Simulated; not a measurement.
The system is MnCo.

```xyz
2
Lattice="2.8536 0.0000 0.0000 0.0000 2.8536 0.0000 0.0000 0.0000 2.8536" Properties=species:S:1:pos:R:3 pbc="T T T"
Co    1.4268    1.4268    1.4268
Mn    0.0000    0.0000    0.0000
```

The cell comes from a database or a generator and needn't be the stable form of this composition.

| Item | Value |
| --- | --- |
| Program | unnamed code |
| Task | relaxation of cell and atoms |
| Functional | HSEsol |
| Potentials or basis | built-in PAW |
| Cutoff | 420 eV (not typed: the program's choice for these potentials) |
| k mesh | 5 × 5 × 5 |
| Occupations | fermi-dirac, width 0.05 eV |
| Spin | collinear spin, ferromagnetic start |
| Starting moments | [2.0, 4.0] μB |

At the start: volume 11.62 Å³/atom.

Q: How do energy, volume and symmetry change on relaxing?

A: It ends after 6 steps and the volume is 12.90 Å³/atom (+11.1 %); space group Pm-3m (No. 221, to 0.05 Å); moment 5.49 μB per cell.

The path:
```csv
step,energy change (eV),largest force (eV/Å),volume (Å³)
1,0.0000,0.0000,23.24
2,-0.1076,0.0000,24.65
3,-0.1300,0.0000,25.66
4,-0.1302,0.0000,25.80
5,-0.1301,0.0000,25.81
6,-0.1347,0.0000,25.81
```

Final structure:
```
CELL_PARAMETERS angstrom
2.95524 0.00000 0.00000
0.00000 2.95524 0.00000
0.00000 0.00000 2.95524
ATOMIC_POSITIONS crystal
Co 0.50000 0.50000 0.50000
Mn 0.00000 0.00000 0.00000
```

Caveat: the k mesh is coarse (spacing up to 0.44 Å⁻¹), so the values aren't converged, least of all with exact exchange; the magnetic or orbital state may not be the lowest; the plane-wave basis is chosen anew once the cell has moved, so the energies of steps on either side of that aren't comparable; the pressure holds a Pulay correction of +0.3 GPa for the finite cutoff; the PAW data sets come from PBE, with cores solved anew for the run's functional, which leaves a small shift of forces and pressure.

Timing: a run of the HSEsol cell relaxation behind this (2 atoms in its input) needed 2.1 min of wall time on 2 threads of Arm Neoverse V2, with a peak memory of 0.81 GiB. Command: `dft run input.yaml --threads 2 --pin off --max-ram 5632MiB --backend cpu --events-out ev --progress --plain --runs-dir out`. The host was shared, so the time is rough. The program was a development build.
